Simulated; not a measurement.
# Mo2Ru: one candidate of a structure search

The task: take a trial cell of Mo2Ru to zero force and stress.

Computed with an electronic-structure code (DFT PBE, scalar-relativistic, plane waves, PAW, unless a step's input says otherwise).

### 1 The system as given

Symmetry: P-6m2, No. 187, hexagonal system. Conventional cell: a = 2.920 Å, b = 2.920 Å, c = 13.363 Å, α = 90.00°, β = 90.00°, γ = 120.00°. Mo (site symmetry -6m2) is surrounded by 12 Mo at 2.79 to 2.92 Å. Mo (site symmetry -6m2) has 6 Ru at 2.79 Å and 6 Mo at 2.92 Å as nearest neighbours. Around Mo (site symmetry 3m) lie 3 Ru at 2.79 Å and 9 Mo at 2.79 to 2.92 Å. Ru (site symmetry 3m) is surrounded by 6 Mo at 2.79 Å and 6 Ru at 2.92 Å.

Structure file:

```xyz
6
Lattice="2.9204 0.0000 0.0000 -1.4602 2.5292 0.0000 0.0000 0.0000 13.3631" Properties=species:S:1:pos:R:3 pbc="T T T"
Mo    0.0000    1.6861    6.6815
Mo    1.4602    0.8431    0.0000
Mo    1.4602    0.8431    4.4544
Mo    1.4602    0.8431    8.9087
Ru    0.0000    1.6861   11.1359
Ru    0.0000    1.6861    2.2272
```

The start is an ordering of an alloy on its end members' structure types: elements ordered on the sites of the Tb type, Ru/Mo on Tb (P-6m2, No. 187).

### 2 The guess as it stands, on a coarse mesh

File input.yaml:

```yaml
crystal:
  lattice:
    - [2.92041367, 0.0, 0.0]
    - [-1.46020684, 2.52915243, 0.0]
    - [0.0, 0.0, 13.36305053]
  atoms:
    - { symbol: Mo, position: [0.33333333, 0.66666667, 0.5] }
    - { symbol: Mo, position: [0.66666667, 0.33333333, 0.0] }
    - { symbol: Mo, position: [0.66666667, 0.33333333, 0.33333333] }
    - { symbol: Mo, position: [0.66666667, 0.33333333, 0.66666667] }
    - { symbol: Ru, position: [0.33333333, 0.66666667, 0.83333333] }
    - { symbol: Ru, position: [0.33333333, 0.66666667, 0.16666667] }
basis:
  ecutwfc: 420
kpoints:
  mp_grid: { grid: [6, 6, 2] }
hamiltonian:
  xc: pbe
scf:
  occupations: { method: gaussian, width: 0.1 }
  lower_state_search: "off"
output:
  forces: true
  stress: true
  eigenvalues: true
```

On the command line:

```sh
dft run input.yaml --threads 1 --pin off --max-ram 2560MiB --backend cpu --events-out ev --progress --plain --runs-dir out
```

The log of the run, cut to the lines that bear on the results:

```text
[...]
SCF converged after 7 iterations
Free energy (F): -31579.477579 eV
[...]
E sigma→0 (E₀):  -31579.454384 eV
Entropy (-TS):   -0.046390 eV (-7.732 meV/atom)
Fermi energy:    19.164093 eV
[...]
--- Forces (eV/Å), atoms counted from 1 ---
  atom   1  Mo    -0.00000000     0.00000000    -0.00000000
  atom   2  Mo     0.00000000     0.00000000     0.00000000
  atom   3  Mo     0.00000000     0.00000000    -0.62091552
  atom   4  Mo     0.00000000     0.00000000     0.62091552
  atom   5  Ru    -0.00000000    -0.00000000    -0.00707745
  atom   6  Ru    -0.00000000    -0.00000000     0.00707745
[...]
--- Stress (GPa, compression-positive) ---
      -18.151763      -0.000000      -0.000000
       -0.000000     -18.151763       0.000000
       -0.000000       0.000000     -13.882061
  P = ⅓ Tr σ = -16.7285 GPa (-167.285 kbar)
--- Band table (eV; the first three rows and the last of 14) ---
[...]
```

Run time: 5.5 s. Hardware: 1 thread of Arm Neoverse V1, shared host; peak memory 0.33 GiB.

The probe gives pressure -16.7 GPa, largest force 0.62 eV/Å, gap on this mesh none (metal). A guess like this is first relaxed loosely on the coarse mesh.

(Part 1 of 4 ends here.)
